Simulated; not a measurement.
# Sc³⁺ in [Ar]: an all-electron calculation

Wanted: eigenvalues, radial structure and energy terms of the scandium ion Sc3+.

The numbers are computed with a radial shooting solver on a logarithmic mesh, Libxc functionals (scalar-relativistic Kohn-Sham, exchange-only r2SCAN, spin-polarised, spherical densities, finite nucleus), except any that are marked as measured or tabulated.

**1. Starting point**

- element: scandium (Z = 21)
- charge: +3
- electrons: 18
- configuration: [Ar]
- nuclear rms radius: 3.5459 fm

Outer shells as boxes (Hund's rule):

Sc³⁺
```
[Ne] core
3s [↑↓]
3p [↑↓][↑↓][↑↓]
```

**2. The calculation**

The run's settings:

```text
Z 21
configuration [Ar]
relativity scalar-relativistic
functional r2scan,
spin polarised
nucleus finite rms 3.5459 fm
c 137.035999084
```

Run with:

```
$ python run_ks.py task.json out
```

All runs below come from this command, one after another.

What does the calculation give?

**Answer**, as computed:

| quantity | value |
| --- | --- |
| total energy | -761.89622 hartree |
| exchange-correlation share of it | 4.93 % |
| −T/E | 1.0086 |
| highest occupied level | 3p, -64.421 eV |
| most extended occupied level | 3p up, <r> = 1.13 bohr |
| radius at density 0.001 e/bohr³ | 2.72 bohr |
| maxima of the radial density | 3 |
| ionisation energy, NIST | 73.489 (exp.) eV |

**Reading.** 3 principal shells are occupied and 3 maxima appear in the radial density. Relativity lifts −T/E to 1.009. The top level binds by 64.421 eV, 88 % of the NIST ionisation energy of 73.489 eV; the potential of a semilocal functional falls off too fast, so its top eigenvalue is too shallow. 

**Sources of the measured values.**

NIST reports: ionisation energy of Sc³⁺ 73.4894 eV.

Timing: the run behind this took 0.13 s on one thread of Arm Neoverse N1. The host was shared with other jobs.
